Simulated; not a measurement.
**CH₉N₄Ta: one molecule under many settings**

Aim: run CH₉N₄Ta under a spread of inputs, and see what each costs and gives.

Computed with an electronic-structure code, Gaussian basis. Level: the settings change from run to run.

**1. The molecule**

The structure was relaxed beforehand with PBE0-D4 in a triple-zeta def2 set. Ta takes a core potential in def2 sets; no spin-orbit term is included.

15 atoms, charge 0, spin multiplicity 1.

Atoms are counted from 1 here; the program's logs count them from 0.

Bond lengths: C1–N2 1.418 Å, C1–H7 1.097 Å, C1–H8 1.097 Å, C1–H9 1.097 Å, N2–Ta3 1.778 Å, Ta3–N4 1.994 Å, Ta3–N5 1.994 Å, Ta3–N6 2.018 Å, N4–H10 1.011 Å, N4–H11 1.008 Å, N5–H12 1.011 Å, N5–H13 1.008 Å, N6–H14 1.011 Å, N6–H15 1.011 Å. Angles: N2–C1–H7 112.2°, N2–C1–H8 111.2°, N2–C1–H9 111.2°, H7–C1–H8 107.5°, H7–C1–H9 107.5°, H8–C1–H9 107.1°, C1–N2–Ta3 168.8°, N2–Ta3–N4 105.4°, N2–Ta3–N5 105.4°, N2–Ta3–N6 116.0°, N4–Ta3–N5 116.8°, N4–Ta3–N6 106.8°, N5–Ta3–N6 106.8°, Ta3–N4–H10 123.7°, Ta3–N4–H11 126.0°, H10–N4–H11 109.8°, Ta3–N5–H12 123.7°, Ta3–N5–H13 125.9° and more.

**2. B97/def2-SVPD**

Options: charge +1, multiplicity 2, restricted open-shell orbitals, finite nuclei, relativity set to scalar.

File in.yaml:

```yaml
crystal:
  periodic: [false, false, false]
  atoms:
    - {symbol: C, position_ang: [0.479059, -2.050844, 1.486976]}
    - {symbol: N, position_ang: [0.375111, -0.938305, 0.614618]}
    - {symbol: Ta, position_ang: [-0.079880, 0.477228, -0.361236]}
    - {symbol: N, position_ang: [0.076191, -0.115896, -2.259037]}
    - {symbol: N, position_ang: [1.139386, 1.941449, 0.227731]}
    - {symbol: N, position_ang: [-1.964833, 1.152683, -0.113571]}
    - {symbol: H, position_ang: [-0.453914, -2.237750, 2.033338]}
    - {symbol: H, position_ang: [1.271569, -1.898876, 2.230352]}
    - {symbol: H, position_ang: [0.726596, -2.965916, 0.934577]}
    - {symbol: H, position_ang: [-0.052853, 0.499017, -3.050936]}
    - {symbol: H, position_ang: [0.421877, -1.008777, -2.573905]}
    - {symbol: H, position_ang: [1.174459, 2.851999, -0.209970]}
    - {symbol: H, position_ang: [1.896120, 1.851661, 0.887471]}
    - {symbol: H, position_ang: [-2.255277, 1.702034, 0.683324]}
    - {symbol: H, position_ang: [-2.775409, 0.689594, -0.500432]}
basis:
  gaussian: {orbitals: def2-SVPD, nuclear_model: gaussian}
total_charge: 1
magnetization: {spin_polarized: false, initial_magnetization: 1}
hamiltonian: {xc: {name: B97}, pseudopotentials: {relativity: scalar}}
```

Launch:

```console
$ dft run in.yaml --threads 4 --pin off --events-out ev --progress --plain --max-ram 11315MiB
```

Standard output:

```text
Functional definition: B97
  name "B97"
  cite "Becke, J. Chem. Phys. 107, 8554 (1997) doi:10.1063/1.475007"
  parameter cx = 0.1943
  parameter cx0 = 0.8094
  parameter cx1 = 0.5073
  parameter cx2 = 0.7481
  parameter css0 = 0.1737
  parameter css1 = 2.3487
  parameter css2 = -2.4868
  parameter cos0 = 0.9454
  parameter cos1 = 0.7471
  parameter cos2 = -4.5961
  exchange = spin_sum(e_x_unif_s*poly(b97_u_x, cx0, cx1, cx2)) + cx*exact_x
  correlation = spin_sum(e_c_pw_same_spin*poly(b97_u_same, css0, css1, css2))
      + integral(e_c_pw_opposite_spin*poly(b97_u_opposite, cos0, cos1, cos2))
1792 factors; their error is unknown
mean field evaluation 1: about -8657.7766 eV, gradient 1.2e2 eV
mean field evaluation 2: about -8560.3777 eV, gradient 2.3e2 eV
mean field evaluation 4: about -8682.2787 eV, gradient 4.2e1 eV
mean field evaluation 8: about -8687.1869 eV, gradient 5.9e0 eV
mean field evaluation 16: about -8657.7766 eV, gradient 1.2e2 eV
mean field evaluation 32: about -8687.2961 eV, gradient 2.1e-4 eV
mean field evaluation 64: about -8687.2545 eV, gradient 3.0e0 eV
mean field evaluation 96: about -8633.5260 eV, gradient 1.1e2 eV
mean field -8687.29614657 eV, -319.2522449257 hartree, gradient 3.0e-6 eV, S^2 0.750000; 8 other end points of the search recorded, 0 dependent functions left out
reference -8687.29618548 eV, -319.2522463554 hartree; 28, 27 occupied and 179, 180 virtual orbitals, 1792 factors
Total energy: -8687.29618548 eV, -319.2522463554 hartree
Relativity: scalar
```

Run time: 81 s. Hardware: 4 threads of Arm Neoverse V2, shared host; peak memory 1.4 GiB.

**3. PBE0/def2-SVP**

Set apart from the defaults: unrestricted orbitals.

in.yaml: that of step 2 with these lines changed.

```diff
@@ -19,5 +19,5 @@
 basis:
-  gaussian: {orbitals: def2-SVPD, nuclear_model: gaussian}
-total_charge: 1
-magnetization: {spin_polarized: false, initial_magnetization: 1}
-hamiltonian: {xc: {name: B97}, pseudopotentials: {relativity: scalar}}
+  gaussian: {orbitals: def2-SVP}
+magnetization: {spin_polarized: true, initial_magnetization: 0}
+hamiltonian: {xc: {name: PBE0}}
+output: {forces: true}
```

Same command.

Standard output:

```text
Functional definition: PBE0
  name "PBE0"
  cite "Adamo & Barone, J. Chem. Phys. 110, 6158 (1999) doi:10.1063/1.478522"
  cite "Perdew, Burke & Ernzerhof, Phys. Rev. Lett. 77, 3865 (1996) doi:10.1103/PhysRevLett.77.3865"
  parent pbe
  parameter a = 0.25
  parameter kappa = 0.804
  parameter beta = 0.06672455060314922
  exchange = (1 - a)*pbe_x(kappa = kappa, mu = beta*pi^2/3) + a*exact_x
  correlation = pbe_c(beta = beta)
1502 factors; integrals over basis functions are off by at most 1.5e-3 eV
mean field evaluation 1: about -8661.9635 eV, gradient 7.4e1 eV
mean field evaluation 2: about -8579.9999 eV, gradient 1.5e2 eV
mean field evaluation 4: about -8683.9528 eV, gradient 1.3e1 eV
mean field evaluation 8: about -8684.9980 eV, gradient 1.0e0 eV
mean field evaluation 16: about -8685.0033 eV, gradient 4.7e-4 eV
mean field -8685.00332172 eV, -319.1679851665 hartree, gradient 1.3e-5 eV, S^2 0.000000; 0 other end points of the search recorded, 0 dependent functions left out
the calculation of the forces begins
reference -8685.00337362 eV, -319.1679870737 hartree; 28, 28 occupied and 119, 119 virtual orbitals, 1502 factors
Total energy: -8685.00337362 eV, -319.1679870737 hartree
Atom 0 at     0.479059    -2.050844     1.486976 Å, force    -0.050309     0.270877    -0.200934 eV/Å
Atom 1 at     0.375111    -0.938305     0.614618 Å, force     0.068602    -0.127311     0.073347 eV/Å
Atom 2 at    -0.079880     0.477228    -0.361236 Å, force    -0.078420     0.211077    -0.136186 eV/Å
Atom 3 at     0.076191    -0.115896    -2.259037 Å, force    -0.054010     0.055503     0.367309 eV/Å
Atom 4 at     1.139386     1.941449     0.227731 Å, force    -0.234831    -0.290212    -0.049820 eV/Å
Atom 5 at    -1.964833     1.152683    -0.113571 Å, force     0.340326    -0.052381    -0.105028 eV/Å
Atom 6 at    -0.453914    -2.237750     2.033338 Å, force    -0.228803    -0.079297     0.161616 eV/Å
Atom 7 at     1.271569    -1.898876     2.230352 Å, force     0.199182     0.011222     0.202988 eV/Å
Atom 8 at     0.726596    -2.965916     0.934577 Å, force     0.064868    -0.251557    -0.116339 eV/Å
Atom 9 at    -0.052853     0.499017    -3.050936 Å, force    -0.031914     0.192821    -0.261029 eV/Å
Atom 10 at     0.421877    -1.008777    -2.573905 Å, force     0.120856    -0.294371    -0.155968 eV/Å
Atom 11 at     1.174459     2.851999    -0.209970 Å, force     0.023913     0.293747    -0.140848 eV/Å
Atom 12 at     1.896120     1.851661     0.887471 Å, force     0.278310     0.014173     0.217719 eV/Å
Atom 13 at    -2.255277     1.702034     0.683324 Å, force    -0.129845     0.176506     0.251581 eV/Å
Atom 14 at    -2.775409     0.689594    -0.500432 Å, force    -0.287925    -0.130795    -0.108409 eV/Å
Dipole moment:    -0.042281     0.199860    -0.145430 e Å
```

It took 5.5 s on 4 threads of Arm Neoverse V2, shared host; peak memory 0.55 GiB.

Largest force 0.377 eV/Å, dipole 1.20 D, ⟨S²⟩ 0.000.

**4. HSE06/x2c-TZVPPall**

This run has multiplicity 3, D3(BJ) dispersion.

in.yaml: that of step 3 with these lines changed.

```diff
@@ -19,5 +19,5 @@
 basis:
-  gaussian: {orbitals: def2-SVP}
-magnetization: {spin_polarized: true, initial_magnetization: 0}
-hamiltonian: {xc: {name: PBE0}}
+  gaussian: {orbitals: x2c-TZVPPall}
+magnetization: {spin_polarized: true, initial_magnetization: 2}
+hamiltonian: {xc: {name: HSE06}, dispersion: d3bj}
 output: {forces: true}
```

The command is unchanged.

Standard output:

```text
Functional definition: HSE06
  name "HSE06"
  cite "Heyd, Scuseria & Ernzerhof, J. Chem. Phys. 118, 8207 (2003) doi:10.1063/1.1564060"
  cite "Krukau, Vydrov, Izmaylov & Scuseria, J. Chem. Phys. 125, 224106 (2006) doi:10.1063/1.2404663"
  cite "Heyd & Scuseria, J. Chem. Phys. 120, 7274 (2004) doi:10.1063/1.1668634"
  cite "Ernzerhof & Perdew, J. Chem. Phys. 109, 3313 (1998) doi:10.1063/1.476928"
  cite "Perdew, Burke & Ernzerhof, Phys. Rev. Lett. 77, 3865 (1996) doi:10.1103/PhysRevLett.77.3865"
  parent pbe
  parameter a = 0.25
  parameter omega = 0.11/bohr
  # The whole range is PBE's own exchange, as in plane waves. The composition of these papers is wPBEh.
  exchange = pbe_x - a*pbe_x_sr(omega) + a*exact_x_sr(omega)
  correlation = pbe_c
2297 factors; their error is unknown
151 factors; integrals over basis functions are off by at most 4.0e-7 eV
mean field evaluation 1: about -431804.9217 eV, gradient 8.2e1 eV
mean field evaluation 2: about -431740.3636 eV, gradient 1.4e2 eV
mean field evaluation 4: about -431827.4471 eV, gradient 2.2e1 eV
mean field evaluation 8: about -431829.5452 eV, gradient 8.2e-1 eV
mean field evaluation 16: about -431830.0925 eV, gradient 6.3e-2 eV
mean field evaluation 32: about -431830.1132 eV, gradient 2.7e-2 eV
mean field evaluation 64: about -431830.1120 eV, gradient 1.6e-4 eV
mean field -431830.11320971 eV, -15869.4639554932 hartree, gradient 4.6e-6 eV, S^2 2.006594; 9 other end points of the search recorded, 0 dependent functions left out
the calculation of the forces begins
reference -431830.11327896 eV, -15869.4639580380 hartree; 59, 57 occupied and 319, 321 virtual orbitals, 2297 factors
Total energy: -431830.35631290 eV, -15869.4728893707 hartree
Relativity: scalar
Atom 0 at     0.479059    -2.050844     1.486976 Å, force     0.128465     0.904113    -0.094703 eV/Å
Atom 1 at     0.375111    -0.938305     0.614618 Å, force     1.083977    -6.368189     5.318201 eV/Å
Atom 2 at    -0.079880     0.477228    -0.361236 Å, force    -1.736657     5.461952    -4.797664 eV/Å
Atom 3 at     0.076191    -0.115896    -2.259037 Å, force    -0.044177     0.618358     0.139450 eV/Å
Atom 4 at     1.139386     1.941449     0.227731 Å, force     0.153934     0.139673    -0.087050 eV/Å
Atom 5 at    -1.964833     1.152683    -0.113571 Å, force     0.447211    -0.594125     0.306024 eV/Å
Atom 6 at    -0.453914    -2.237750     2.033338 Å, force    -0.105107    -0.046540    -0.244165 eV/Å
Atom 7 at     1.271569    -1.898876     2.230352 Å, force     0.123906    -0.108033    -0.059742 eV/Å
Atom 8 at     0.726596    -2.965916     0.934577 Å, force    -0.031483    -0.120372    -0.161135 eV/Å
Atom 9 at    -0.052853     0.499017    -3.050936 Å, force    -0.251154    -0.225481    -0.215370 eV/Å
Atom 10 at     0.421877    -1.008777    -2.573905 Å, force     0.342356    -0.026854    -0.060104 eV/Å
Atom 11 at     1.174459     2.851999    -0.209970 Å, force    -0.089932     0.140639     0.259986 eV/Å
Atom 12 at     1.896120     1.851661     0.887471 Å, force     0.220792    -0.032408    -0.203663 eV/Å
Atom 13 at    -2.255277     1.702034     0.683324 Å, force    -0.064049     0.163459     0.006683 eV/Å
Atom 14 at    -2.775409     0.689594    -0.500432 Å, force    -0.178080     0.093809    -0.106747 eV/Å
Dipole moment:     0.101387    -0.377752     0.221862 e Å
```

Run time: 6 min. Hardware: 4 threads of Arm Neoverse V2, shared host; peak memory 4.1 GiB.

Largest force 8.367 eV/Å, dipole 2.16 D, ⟨S²⟩ 2.007.

**5. revPBE0/def2-TZVPD**

Set apart from the defaults: charge -1, multiplicity 2, atoms shaken by 0.03 Å, D3(BJ) dispersion.

File in.yaml:

```yaml
crystal:
  periodic: [false, false, false]
  atoms:
    - {symbol: C, position_ang: [0.496652, -2.101626, 1.516198]}
    - {symbol: N, position_ang: [0.332675, -0.953641, 0.670285]}
    - {symbol: Ta, position_ang: [-0.050954, 0.497276, -0.372978]}
    - {symbol: N, position_ang: [0.077566, -0.127467, -2.322537]}
    - {symbol: N, position_ang: [1.103989, 1.940980, 0.177410]}
    - {symbol: N, position_ang: [-1.992536, 1.199240, -0.149276]}
    - {symbol: H, position_ang: [-0.445356, -2.188914, 2.057319]}
    - {symbol: H, position_ang: [1.233217, -1.867256, 2.272157]}
    - {symbol: H, position_ang: [0.706728, -2.951793, 0.917557]}
    - {symbol: H, position_ang: [-0.065701, 0.488607, -3.072395]}
    - {symbol: H, position_ang: [0.449381, -1.040204, -2.596727]}
    - {symbol: H, position_ang: [1.180767, 2.847570, -0.206648]}
    - {symbol: H, position_ang: [1.940123, 1.848030, 0.849181]}
    - {symbol: H, position_ang: [-2.212483, 1.707550, 0.679747]}
    - {symbol: H, position_ang: [-2.815419, 0.701733, -0.474923]}
basis:
  gaussian: {orbitals: def2-TZVPD}
total_charge: -1
magnetization: {spin_polarized: true, initial_magnetization: 1}
hamiltonian: {xc: {name: revPBE0}, dispersion: d3bj}
```

Same command.

Standard output:

```text
Functional definition: revPBE0
  name "revPBE0"
  cite "Zhang & Yang, Phys. Rev. Lett. 80, 890 (1998) doi:10.1103/PhysRevLett.80.890"
  cite "Adamo & Barone, J. Chem. Phys. 110, 6158 (1999) doi:10.1063/1.478522"
  cite "Perdew, Burke & Ernzerhof, Phys. Rev. Lett. 77, 3865 (1996) doi:10.1103/PhysRevLett.77.3865"
  parameter a = 0.25
  parameter kappa = 1.245
  parameter beta = 0.06672455060314922
  exchange = (1 - a)*pbe_x(kappa = kappa, mu = beta*pi^2/3) + a*exact_x
  correlation = pbe_c(beta = beta)
1784 factors; their error is unknown
mean field evaluation 1: about -8679.0130 eV, gradient 6.9e1 eV
mean field evaluation 2: about -8601.3527 eV, gradient 1.5e2 eV
mean field evaluation 4: about -8696.7935 eV, gradient 1.6e1 eV
mean field evaluation 8: about -8697.9923 eV, gradient 5.4e-1 eV
mean field evaluation 16: about -8698.0101 eV, gradient 2.1e-2 eV
mean field evaluation 32: about -8698.0101 eV, gradient 3.9e-5 eV
mean field evaluation 64: about -8697.8002 eV, gradient 1.0e0 eV
mean field -8698.01014575 eV, -319.6459771334 hartree, gradient 2.2e-5 eV, S^2 0.750343; 10 other end points of the search recorded, 0 dependent functions left out
reference -8698.01022424 eV, -319.6459800176 hartree; 29, 28 occupied and 280, 281 virtual orbitals, 1784 factors
Total energy: -8698.66401216 eV, -319.6700062806 hartree
```

It took 44 s on 4 threads of Arm Neoverse V2, shared host; peak memory 1.6 GiB.

⟨S²⟩ 0.750.

**6. CCSD(T)/def2-mTZVP**

Options: correlated electrons set to all.

File in.yaml:

```yaml
crystal:
  periodic: [false, false, false]
  atoms:
    - {symbol: C, position_ang: [0.479059, -2.050844, 1.486976]}
    - {symbol: N, position_ang: [0.375111, -0.938305, 0.614618]}
    - {symbol: Ta, position_ang: [-0.079880, 0.477228, -0.361236]}
    - {symbol: N, position_ang: [0.076191, -0.115896, -2.259037]}
    - {symbol: N, position_ang: [1.139386, 1.941449, 0.227731]}
    - {symbol: N, position_ang: [-1.964833, 1.152683, -0.113571]}
    - {symbol: H, position_ang: [-0.453914, -2.237750, 2.033338]}
    - {symbol: H, position_ang: [1.271569, -1.898876, 2.230352]}
    - {symbol: H, position_ang: [0.726596, -2.965916, 0.934577]}
    - {symbol: H, position_ang: [-0.052853, 0.499017, -3.050936]}
    - {symbol: H, position_ang: [0.421877, -1.008777, -2.573905]}
    - {symbol: H, position_ang: [1.174459, 2.851999, -0.209970]}
    - {symbol: H, position_ang: [1.896120, 1.851661, 0.887471]}
    - {symbol: H, position_ang: [-2.255277, 1.702034, 0.683324]}
    - {symbol: H, position_ang: [-2.775409, 0.689594, -0.500432]}
basis:
  gaussian: {orbitals: def2-mTZVP}
hamiltonian: {xc: {name: HF}}
correlation: {method: ccsd_t, electrons: all}
```

Same command.

Standard output:

```text
Functional definition: HF
  name "HF"
  cite "Fock, Z. Phys. 61, 126 (1930) doi:10.1007/BF01340294"
  parent pbe
  exchange = exact_x
  correlation = 0
1555 factors; integrals over basis functions are off by at most 1.0e-3 eV
mean field evaluation 1: about -8627.8194 eV, gradient 7.3e1 eV
mean field evaluation 2: about -8628.0015 eV, gradient 7.3e1 eV
mean field evaluation 4: about -8638.1932 eV, gradient 1.3e1 eV
mean field evaluation 8: about -8638.5701 eV, gradient 8.6e-1 eV
mean field evaluation 16: about -8627.8228 eV, gradient 7.3e1 eV
mean field -8638.57250321 eV, -317.4616840581 hartree, gradient 5.7e-6 eV, S^2 0.000000; 0 other end points of the search recorded, 0 dependent functions left out
reference -8638.57250321 eV, -317.4616840581 hartree; 28, 28 occupied and 130, 130 virtual orbitals, 1555 factors
second order -33.79296186 eV of doubles, -0.00000000 eV of singles
cycle   1  -32.93721727 eV  change    8.6e-1 eV  update   1.8e-1
cycle   2  -33.87058370 eV  change   -9.3e-1 eV  update   8.1e-2
cycle   3  -34.20300417 eV  change   -3.3e-1 eV  update   3.0e-2
cycle   4  -34.21930908 eV  change   -1.6e-2 eV  update   1.0e-2
cycle   5  -34.21227547 eV  change    7.0e-3 eV  update   3.7e-3
cycle   6  -34.21438647 eV  change   -2.1e-3 eV  update   1.6e-3
cycle   7  -34.21319791 eV  change    1.2e-3 eV  update   5.5e-4
cycle   8  -34.21292278 eV  change    2.8e-4 eV  update   1.9e-4
cycle   9  -34.21300207 eV  change   -7.9e-5 eV  update   6.5e-5
cycle  10  -34.21297627 eV  change    2.6e-5 eV  update   2.5e-5
perturbative correction -1.29686661 eV, -0.0476589688 hartree
Total energy: -8674.08234608 eV, -318.7666467143 hartree
```

Run time: 2.2 min. Hardware: 4 threads of Arm Neoverse V2, shared host; peak memory 2.2 GiB.

T1 0.014.

**7. B3LYP5/def2-mTZVP**

Set apart from the defaults: charge +1, multiplicity 2, atoms shaken by 0.08 Å, high accuracy.

File in.yaml:

```yaml
crystal:
  periodic: [false, false, false]
  atoms:
    - {symbol: C, position_ang: [0.497678, -2.022288, 1.453161]}
    - {symbol: N, position_ang: [0.337815, -0.979852, 0.616403]}
    - {symbol: Ta, position_ang: [-0.242470, 0.402211, -0.359559]}
    - {symbol: N, position_ang: [0.156570, -0.202139, -2.284777]}
    - {symbol: N, position_ang: [1.067462, 1.863045, 0.241307]}
    - {symbol: N, position_ang: [-1.933118, 1.097893, -0.098025]}
    - {symbol: H, position_ang: [-0.243077, -2.276090, 2.078195]}
    - {symbol: H, position_ang: [1.333018, -1.923887, 2.253223]}
    - {symbol: H, position_ang: [0.737653, -2.928400, 0.717361]}
    - {symbol: H, position_ang: [-0.137346, 0.492047, -3.060337]}
    - {symbol: H, position_ang: [0.452026, -0.971141, -2.416185]}
    - {symbol: H, position_ang: [1.186799, 2.773272, -0.193545]}
    - {symbol: H, position_ang: [1.920597, 1.843042, 0.789443]}
    - {symbol: H, position_ang: [-2.272402, 1.720104, 0.647433]}
    - {symbol: H, position_ang: [-2.793368, 0.635590, -0.509396]}
basis:
  gaussian: {orbitals: def2-mTZVP}
total_charge: 1
magnetization: {spin_polarized: true, initial_magnetization: 1}
hamiltonian: {xc: {name: B3LYP5}}
accuracy: high
output: {forces: true}
```

Launched as before.

Standard output:

```text
Functional definition: B3LYP5
  name "B3LYP5"
  cite "Stephens, Devlin, Chabalowski & Frisch, J. Phys. Chem. 98, 11623 (1994) doi:10.1021/j100096a001"
  cite "Becke, Phys. Rev. A 38, 3098 (1988) doi:10.1103/PhysRevA.38.3098"
  cite "Lee, Yang & Parr, Phys. Rev. B 37, 785 (1988) doi:10.1103/PhysRevB.37.785"
  cite "Vosko, Wilk & Nusair, Can. J. Phys. 58, 1200 (1980) doi:10.1139/p80-159"
  parameter a0 = 0.2
  parameter ax = 0.72
  parameter ac = 0.81
  exchange = (1 - a0 - ax)*slater_x + ax*b88_x + a0*exact_x
  correlation = (1 - ac)*vwn5_c + ac*lyp_c
3314 factors; integrals over basis functions are off by at most 1.1e-7 eV
mean field evaluation 1: about -8643.2653 eV, gradient 1.1e2 eV
mean field evaluation 2: about -8498.8481 eV, gradient 2.0e2 eV
mean field evaluation 4: about -8683.2661 eV, gradient 2.2e1 eV
mean field evaluation 8: about -8685.3916 eV, gradient 9.7e-1 eV
mean field evaluation 16: about -8685.4467 eV, gradient 2.2e-1 eV
mean field evaluation 32: about -8685.6324 eV, gradient 1.5e-3 eV
mean field evaluation 64: about -8685.6009 eV, gradient 7.0e-1 eV
mean field -8685.63239793 eV, -319.1911032910 hartree, gradient 3.4e-8 eV, S^2 0.756456; 8 other end points of the search recorded, 0 dependent functions left out
the calculation of the forces begins
reference -8685.63245018 eV, -319.1911052111 hartree; 28, 27 occupied and 130, 131 virtual orbitals, 3314 factors
Total energy: -8685.63245018 eV, -319.1911052111 hartree
Atom 0 at     0.497678    -2.022288     1.453161 Å, force     5.926963    -2.298789    -2.037063 eV/Å
Atom 1 at     0.337815    -0.979852     0.616403 Å, force    -0.262901    -2.053743     2.899346 eV/Å
Atom 2 at    -0.242470     0.402211    -0.359559 Å, force     5.549102     3.594959    -4.738090 eV/Å
Atom 3 at     0.156570    -0.202139    -2.284777 Å, force    -6.948443    15.879252     3.471718 eV/Å
Atom 4 at     1.067462     1.863045     0.241307 Å, force    -0.587583    -0.348802    -0.414784 eV/Å
Atom 5 at    -1.933118     1.097893    -0.098025 Å, force    -5.505597     0.313503     0.934969 eV/Å
Atom 6 at    -0.243077    -2.276090     2.078195 Å, force    -3.817005    -0.944410     1.879248 eV/Å
Atom 7 at     1.333018    -1.923887     2.253223 Å, force    -0.674965     0.210600    -1.412411 eV/Å
Atom 8 at     0.737653    -2.928400     0.717361 Å, force    -0.524420     1.057411     1.909252 eV/Å
Atom 9 at    -0.137346     0.492047    -3.060337 Å, force     0.979689    -2.314869     1.201647 eV/Å
Atom 10 at     0.452026    -0.971141    -2.416185 Å, force     5.227040   -13.074387    -3.477576 eV/Å
Atom 11 at     1.186799     2.773272    -0.193545 Å, force    -0.692907     0.136300    -0.573389 eV/Å
Atom 12 at     1.920597     1.843042     0.789443 Å, force    -0.073427    -0.897002     0.448185 eV/Å
Atom 13 at    -2.272402     1.720104     0.647433 Å, force     0.307428    -0.005141    -0.357138 eV/Å
Atom 14 at    -2.793368     0.635590    -0.509396 Å, force     1.097027     0.745118     0.266087 eV/Å
Dipole moment:    -0.209009    -0.304657     0.345058 e Å
```

Run time: 38 s. Hardware: 4 threads of Arm Neoverse V2, shared host; peak memory 1.2 GiB.

Largest force 17.677 eV/Å, ⟨S²⟩ 0.756.

[end of part 1 of 2]
